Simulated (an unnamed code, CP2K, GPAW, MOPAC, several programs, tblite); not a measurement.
# K2MgH4 from cheap methods to r2SCAN, part 2 of 2

Aim: run K2MgH4 through methods of unlike cost and see what each gets.

Several programs; a static lattice, no spin polarisation.

### 6 PBE/SZV (small basis, CP2K 2026.2)

The input, run.inp:

```
&GLOBAL
 PROJECT run
 RUN_TYPE ENERGY_FORCE
 PRINT_LEVEL LOW
&END GLOBAL
&FORCE_EVAL
 METHOD QS
 STRESS_TENSOR ANALYTICAL
 &DFT
  BASIS_SET_FILE_NAME BASIS_MOLOPT
  POTENTIAL_FILE_NAME GTH_POTENTIALS
  &QS
   EXTRAPOLATION USE_GUESS
  &END QS
  &MGRID
   CUTOFF 700
   REL_CUTOFF 50
  &END MGRID
  &XC
   &XC_FUNCTIONAL PBE
   &END XC_FUNCTIONAL
  &END XC
  &KPOINTS
   SCHEME MONKHORST-PACK 5 5 5
   SYMMETRY F
   FULL_GRID F
  &END KPOINTS
  &SCF
   ADDED_MOS 13
   EPS_SCF 1e-6
   MAX_SCF 80
   &DIAGONALIZATION
   &END DIAGONALIZATION
   &MIXING
    METHOD BROYDEN_MIXING
    ALPHA 0.3
   &END MIXING
   &SMEAR
    METHOD FERMI_DIRAC
    ELECTRONIC_TEMPERATURE [K] 232
   &END SMEAR
   &PRINT
    &ITERATION_INFO
    &END ITERATION_INFO
   &END PRINT
  &END SCF
  &PRINT
   &BAND_STRUCTURE
    FILE_NAME bands.bs
    ADDED_MOS 6
    &KPOINT_SET
     UNITS B_VECTOR
     SPECIAL_POINT 0.00000000 0.00000000 0.00000000
     NPOINTS 0
    &END KPOINT_SET
    &KPOINT_SET
     UNITS B_VECTOR
     SPECIAL_POINT 0.00000000 0.00000000 0.50000000
     NPOINTS 0
    &END KPOINT_SET
    &KPOINT_SET
     UNITS B_VECTOR
     SPECIAL_POINT 0.25000000 0.25000000 0.25000000
     NPOINTS 0
    &END KPOINT_SET
    &KPOINT_SET
     UNITS B_VECTOR
     SPECIAL_POINT 0.00000000 0.50000000 0.00000000
     NPOINTS 0
    &END KPOINT_SET
    &KPOINT_SET
     UNITS B_VECTOR
     SPECIAL_POINT 0.50000000 0.50000000 -0.50000000
     NPOINTS 0
    &END KPOINT_SET
    &KPOINT_SET
     UNITS B_VECTOR
     SPECIAL_POINT 0.27196441 0.72803559 -0.27196441
     NPOINTS 0
    &END KPOINT_SET
    &KPOINT_SET
     UNITS B_VECTOR
     SPECIAL_POINT -0.27196441 0.27196441 0.27196441
     NPOINTS 0
    &END KPOINT_SET
    &KPOINT_SET
     UNITS B_VECTOR
     SPECIAL_POINT -0.04392883 0.04392883 0.50000000
     NPOINTS 0
    &END KPOINT_SET
    &KPOINT_SET
     UNITS B_VECTOR
     SPECIAL_POINT 0.50000000 0.50000000 -0.04392883
     NPOINTS 0
    &END KPOINT_SET
    &KPOINT_SET
     UNITS B_VECTOR
     SPECIAL_POINT 0.00000000 0.00000000 0.28645800
     NPOINTS 0
    &END KPOINT_SET
    &KPOINT_SET
     UNITS B_VECTOR
     SPECIAL_POINT -0.24476797 0.24476797 0.24476797
     NPOINTS 0
    &END KPOINT_SET
    &KPOINT_SET
     UNITS B_VECTOR
     SPECIAL_POINT 0.25000000 0.00000000 0.00000000
     NPOINTS 0
    &END KPOINT_SET
    &KPOINT_SET
     UNITS B_VECTOR
     SPECIAL_POINT 0.00000000 0.25000000 0.00000000
     NPOINTS 0
    &END KPOINT_SET
    &KPOINT_SET
     UNITS B_VECTOR
     SPECIAL_POINT 0.00000000 0.00000000 0.25000000
     NPOINTS 0
    &END KPOINT_SET
    &KPOINT_SET
     UNITS B_VECTOR
     SPECIAL_POINT 0.25000000 0.25000000 0.00000000
     NPOINTS 0
    &END KPOINT_SET
    &KPOINT_SET
     UNITS B_VECTOR
     SPECIAL_POINT 0.25000000 0.00000000 0.25000000
     NPOINTS 0
    &END KPOINT_SET
    &KPOINT_SET
     UNITS B_VECTOR
     SPECIAL_POINT 0.00000000 0.25000000 0.25000000
     NPOINTS 0
    &END KPOINT_SET
   &END BAND_STRUCTURE
  &END PRINT
 &END DFT
 &SUBSYS
  &CELL
   A 7.33670272 0.00000000 0.00000000
   B 5.14370411 5.23158817 0.00000000
   C -6.24020342 -2.61579408 2.83631617
  &END CELL
  &COORD
   SCALED
   K 0.35590877 0.35590877 0.00000000
   K 0.64409123 0.64409123 0.00000000
   Mg -0.00000000 -0.00000000 -0.00000000
   H 0.14778676 0.14778676 -0.00000000
   H 0.85221324 0.85221324 -0.00000000
   H 0.50000000 -0.00000000 0.50000000
   H -0.00000000 0.50000000 0.50000000
  &END COORD
  &KIND K
   BASIS_SET SZV-MOLOPT-SR-GTH
   POTENTIAL GTH-PBE
  &END KIND
  &KIND Mg
   BASIS_SET SZV-MOLOPT-SR-GTH
   POTENTIAL GTH-PBE
  &END KIND
  &KIND H
   BASIS_SET SZV-MOLOPT-SR-GTH
   POTENTIAL GTH-PBE
  &END KIND
 &END SUBSYS
 &PRINT
  &STRESS_TENSOR
  &END STRESS_TENSOR
  &FORCES
  &END FORCES
 &END PRINT
&END FORCE_EVAL
```

The run is started by

```
cp2k.psmp -i run.inp
```

The program printed, shortened:

```text
[...]
 CP2K| version string:                                       CP2K version 2026.2
[...]
                             - Atoms:                                          7
[...]
                             - Spherical basis functions:                     19
[...]
 Number of electrons:                                                         32
[...]
  *** SCF run converged in    13 steps ***
[...]
  Overlap energy of the core charge distribution:               0.00000000000000
  Self energy of the core charge distribution:               -266.23699171177282
  Core Hamiltonian energy:                                     73.55211398221651
  Hartree energy:                                              89.98260754531698
  Exchange-correlation energy:                                -19.04301140766882
  Electronic entropic energy:                                  -0.00000000000041
  Fermi energy:                                                 0.21466223016015
  Total energy:                                              -121.74528159190858
  Total energy (extrapolated to T->0):                       -121.74528159190838
[...]
 ENERGY| Total FORCE_EVAL ( QS ) energy [hartree]           -121.745280111987228
[...]
```

Gap 0.97 eV; pressure 1.6 GPa.

Further single points at scaled volumes (the reference cell, shape and fractional coordinates held; logs not shown):

```csv
volume (Å³/atom),"energy (meV/atom, from the lowest)"
13.69,53.3
14.62,20.3
15.55,3.9
16.49,0.0
17.42,6.7
```

A third-order Birch-Murnaghan fit gives V₀ = 16.32 Å³ an atom and B₀ = 32 GPa, with shape and fractional coordinates held.

### 7 coarse PBE (low cutoff and mesh, the unnamed code)

The input, input.yaml:

```yaml
crystal:
  lattice:
    - [-2.0055783966, 2.0055783966, 6.7662779547]
    - [2.0055783966, -2.0055783966, 6.7662779547]
    - [2.0055783966, 2.0055783966, -6.7662779547]
  atoms:
    - { symbol: K, position: [0.3559087682, 0.3559087682, 0.0] }
    - { symbol: K, position: [0.6440912318, 0.6440912318, 0.0] }
    - { symbol: Mg, position: [0.0, 0.0, 0.0] }
    - { symbol: H, position: [0.1477867554, 0.1477867554, 0.0] }
    - { symbol: H, position: [0.8522132446, 0.8522132446, 0.0] }
    - { symbol: H, position: [0.5, 0.0, 0.5] }
    - { symbol: H, position: [0.0, 0.5, 0.5] }
kpoints:
  mp_grid: { grid: [4, 4, 4] }
  band_path:
    path:
      - [0.0, 0.0, 0.0]
      - [0.0, 0.0, 0.5]
      - [0.25, 0.25, 0.25]
      - [0.0, 0.5, 0.0]
      - [0.5, 0.5, -0.5]
      - [0.2719644142, 0.7280355858, -0.2719644142]
      - [-0.2719644142, 0.2719644142, 0.2719644142]
      - [-0.0439288285, 0.0439288285, 0.5]
      - [0.5, 0.5, -0.0439288285]
      - [0.0, 0.0, 0.286458]
      - [-0.2447679728, 0.2447679728, 0.2447679728]
    npoints: 1
hamiltonian:
  xc: pbe
scf:
  occupations: { method: fermi_dirac, width: 0.02 }
  n_extra_bands: 5
output:
  forces: true
  stress: true
  eigenvalues: true
basis:
  ecutwfc: 260
```

The run is started by

```
dft run input.yaml --threads 2 --pin off --max-ram 3686MiB --backend cpu --events-out ev --progress --plain --runs-dir out
```

The program printed, shortened:

```text
Warning: basis.ecutwfc = 260 eV is below the records' recommended 420 eV, and the density's cutoff is lower with it unless basis.ecutrho_ratio is high enough to keep the records' density cutoff: compare with a run at a higher cutoff
Warning: RAYON_NUM_THREADS=2 ignored (pool sized by the plan → 2); use --threads N
[...]
scf.n_extra_bands = 5 over 16 filled bands (N_el = 32.0): the run solves 21 bands
[...]
Pseudopotentials: kind: paw
Pseudopotential: K, paw, valence charge 9, recommended cutoff 420 eV (normal), K.paw
[...]
  atom   2  K      0.00000000     0.00000000     0.01650529
  atom   3  Mg    -0.00000000     0.00000000    -0.00000000
  atom   4  H      0.00000000    -0.00000000     0.03809391
  atom   5  H      0.00000000    -0.00000000    -0.03809391
  atom   6  H      0.00000000     0.00000000     0.00000000
  atom   7  H      0.00000000     0.00000000     0.00000000
[...]
--- Stress (GPa, compression-positive) ---
        0.827276       0.000000       0.000000
        0.000000       0.827276       0.000000
        0.000000       0.000000       0.729246
  P = ⅓ Tr σ = 0.7946 GPa (7.946 kbar)
--- Band table (eV; the first three rows and the last of 13) ---
[... band rows left out ...]
[...]
```

Run time: 0.72 s. Hardware: 2 threads of Arm Neoverse V2, shared host; peak memory 0.28 GiB.

Gap 3.48 eV; pressure 0.8 GPa.

Further single points at scaled volumes (the reference cell, shape and fractional coordinates held; logs not shown):

```
volume (Å³/atom)  energy (meV/atom, from the lowest)
           14.31                                16.5
           14.93                                 6.3
           15.55                                 1.6
           16.17                                 0.0
           16.80                                 2.8
           17.42                                 9.5
```

A third-order Birch-Murnaghan fit gives V₀ = 16.04 Å³ an atom and B₀ = 27 GPa, with shape and fractional coordinates held.

### 8 r2SCAN (plane waves, the unnamed code)

Changes to input.yaml since step 7:

```diff
@@ -14,3 +14,3 @@
 kpoints:
-  mp_grid: { grid: [4, 4, 4] }
+  mp_grid: { grid: [10, 10, 10] }
   band_path:
@@ -30,5 +30,5 @@
 hamiltonian:
-  xc: pbe
+  xc: r2scan
 scf:
-  occupations: { method: fermi_dirac, width: 0.02 }
+  occupations: { method: fixed }
   n_extra_bands: 5
@@ -38,3 +38 @@
   eigenvalues: true
-basis:
-  ecutwfc: 260
```

The run is started by

```
dft run input.yaml --threads 2 --pin off --max-ram 3686MiB --backend cpu --events-out ev --progress --plain --runs-dir out
```

The program printed, shortened:

```text
Warning: RAYON_NUM_THREADS=2 ignored (pool sized by the plan → 2); use --threads N
[...]
scf.n_extra_bands = 5 over 16 filled bands (N_el = 32.0): the run solves 21 bands
[...]
Pseudopotentials: kind: paw
Pseudopotential: K, paw, valence charge 9, recommended cutoff 500 eV (meta_gga), K.paw
Pseudopotential: Mg, paw, valence charge 10, recommended cutoff 500 eV (meta_gga), Mg.paw
Pseudopotential: H, paw, valence charge 1, recommended cutoff 500 eV (meta_gga), H.paw
[...]
  atom   4  H      0.00000000    -0.00000000     0.00435688
  atom   5  H      0.00000000     0.00000000    -0.00435688
  atom   6  H      0.00000000     0.00000000     0.00000000
  atom   7  H      0.00000000     0.00000000     0.00000000
[...]
--- Stress (GPa, compression-positive) ---
       -0.022975       0.000000       0.000000
        0.000000      -0.022975       0.000000
        0.000000       0.000000       0.000994
  P = ⅓ Tr σ = -0.0150 GPa (-0.150 kbar)
--- Band table (eV; the first three rows and the last of 102) ---
[... band rows left out ...]
[...]
```

It took 14 s on 2 threads of Arm Neoverse V2, shared host; peak memory 0.67 GiB.

Gap 4.03 eV; pressure 0.0 GPa.

An earlier relaxation at this level, not shown, gives 15.55 Å³ an atom.

Further single points at scaled volumes (its own cell, shape and fractional coordinates held; logs not shown):

| volume (Å³/atom) | energy (meV/atom, from the lowest) |
| --- | --- |
| 14.62 | 5.3 |
| 15.09 | 1.2 |
| 15.55 | 0.0 |
| 16.02 | 1.2 |
| 16.49 | 4.5 |

A third-order Birch-Murnaghan fit gives V₀ = 15.54 Å³ an atom and B₀ = 28 GPa, with shape and fractional coordinates held.

### 9 GLLB-SC (GPAW): no result

The input, run.py:

```python
import json
from ase import Atoms
from gpaw import GPAW, PW, FermiDirac

atoms = Atoms(['K', 'K', 'Mg', 'H', 'H', 'H', 'H'],
              cell=[[-2.0055784, 2.0055784, 6.76627795], [2.0055784, -2.0055784, 6.76627795], [2.0055784, 2.0055784, -6.76627795]],
              scaled_positions=[[0.355908768, 0.355908768, 0.0], [0.644091232, 0.644091232, 0.0], [0.0, 0.0, 0.0], [0.147786755, 0.147786755, 0.0], [0.852213245, 0.852213245, 0.0], [0.5, 0.0, 0.5], [0.0, 0.5, 0.5]],
              pbc=True)
calc = GPAW(mode=PW(400), xc='GLLBSC', kpts={'size': (6, 6, 6), 'gamma': True},
            occupations=FermiDirac(0.02), maxiter=100, legacy_gpaw=True, txt='gpaw.txt')
atoms.calc = calc
res = {'energy': atoms.get_potential_energy(force_consistent=True)}
res['electrons'] = calc.get_number_of_electrons()
res['k'] = calc.get_ibz_k_points().tolist()
res['levels'] = [calc.get_eigenvalues(kpt=i).tolist() for i in range(len(res['k']))]
points = [[0.0, 0.0, 0.0], [0.0, 0.0, 0.5], [0.25, 0.25, 0.25], [0.0, 0.5, 0.0], [0.5, 0.5, -0.5], [0.271964, 0.728036, -0.271964], [-0.271964, 0.271964, 0.271964], [-0.043929, 0.043929, 0.5], [0.5, 0.5, -0.043929], [0.0, 0.0, 0.286458], [-0.244768, 0.244768, 0.244768]]
bands = calc.fixed_density(kpts=points, symmetry='off', nbands=round(res['electrons']) // 2 + 6, convergence={'bands': -2}, txt='bands.txt')
res['points'] = [bands.get_eigenvalues(kpt=i).tolist() for i in range(len(points))]
homo, lumo = bands.get_homo_lumo()
potential = calc.hamiltonian.xc.response.calculate_discontinuity_potential(homo, lumo)
res['discontinuity'] = bands.hamiltonian.xc.response.calculate_discontinuity(potential)
json.dump(res, open('results.json', 'w'))
print('free energy (eV):', round(res['energy'], 5))
```

The run is started by

```
python run.py
```

The program printed:

```text
[... start of the log left out ...]
iter:  18   -19.586916c  -3.87  -3.83
iter:  19   -19.587961c  -3.97  -3.75
iter:  20   -19.588376c  -4.07  -4.16c
iter:  21   -19.587479c  -4.16  -4.08c
iter:  22   -19.586954c  -4.29  -4.38c
iter:  23   -19.586622c  -4.38  -4.30c
iter:  24   -19.587380c  -4.55  -4.26c
iter:  25   -19.586768c  -4.68  -4.18c
iter:  26   -19.586795c  -4.82  -4.01c
iter:  27   -19.586602c  -4.96  -3.93
iter:  28   -19.586589c  -5.10  -3.87
iter:  29   -19.586315c  -5.23  -3.79
iter:  30   -19.585935c  -5.44  -3.80
iter:  31   -19.586610c  -5.65  -3.72
iter:  32   -19.586665c  -5.78  -3.73
iter:  33   -19.586678c  -5.95  -3.57
iter:  34   -19.586724c  -6.09  -3.69
iter:  35   -19.586529c  -6.18  -3.58
iter:  36   -19.586351c  -6.41  -3.69
iter:  37   -19.586034c  -6.40  -3.63
iter:  38   -19.586037c  -6.59  -3.73
iter:  39   -19.586030c  -6.71  -3.66
iter:  40   -19.585987c  -6.90  -3.72
iter:  41   -19.586043c  -7.10  -3.67
iter:  42   -19.585536c  -7.65c -3.71
iter:  43   -19.584865c  -6.96  -3.73
iter:  44   -19.584994c  -7.14  -3.84
iter:  45   -19.585162c  -7.52c -3.77
iter:  46   -19.584472c  -7.76c -3.79
iter:  47   -19.583692c  -7.20  -3.85
iter:  48   -19.582647c  -7.25  -3.99
iter:  49   -19.581378c  -7.02  -4.18c
```

The run met its time limit.

### 10 The ladder

Run the same way but not shown above: PM7, PBE.

Gap and time are those of the single point on the reference cell; the volume comes from each method's relaxation, or else from its energy curve; the modulus is at fixed shape. Times are rough (shared host).

```
           method                 kind  gap (eV)  volume (Å³/atom)  B₀ (GPa)  atoms computed  CPU time
              PM6       semi-empirical      7.14                 –         –             126         –
              PM7       semi-empirical      6.28             17.32        67             126         –
GFN1-xTB (tblite)        tight binding         –                 –         –             126         –
GFN2-xTB (tblite)        tight binding      2.40                 –         –             126         –
         PBE/DZVP          small basis      2.19             15.35        31               7         –
          PBE/SZV          small basis      0.97             16.32        32               7         –
       coarse PBE  low cutoff and mesh      3.48             16.04        27               7     1.3 s
              PBE          plane waves      3.50             15.92        26               7      12 s
           r2SCAN          plane waves      4.03             15.55        28               7      28 s
```

### 11 What came out

This closing draws on all 2 parts.

```
                                               quantity                                  value
                                                 r2SCAN  gap 4.03 eV, 15.55 Å³/atom, B₀ 28 GPa
         gap: nearest and farthest of the other methods  coarse PBE (-0.55 eV), PM6 (+3.11 eV)
      volume: nearest and farthest of the other methods       PBE/DZVP (-1.3 %), PM7 (+11.4 %)
bulk modulus: nearest and farthest of the other methods        coarse PBE (-4 %), PM7 (+141 %)
```

Among the 6 methods compared for the gap (full PBE left aside), coarse PBE is nearest to r2SCAN and PM6 farthest. Among the 4 methods compared for the volume (full PBE left aside), PBE/DZVP is nearest to r2SCAN and PM7 farthest. Among the 4 methods compared for the bulk modulus (full PBE left aside), coarse PBE is nearest to r2SCAN and PM7 farthest. A minimal basis or a coarse cutoff and mesh shifts results by its own error, so closeness to r2SCAN can be chance. Cluster runs see only the k-points that fold onto the zone centre, so their gaps can miss the band edges. GFN1-xTB (tblite) ended in an unphysical state and is left out of the comparison. No volume is given for PM6, GFN2-xTB (tblite), which can hide a larger miss. r2SCAN is a yardstick, not the truth: it usually gives gaps below the measured ones.
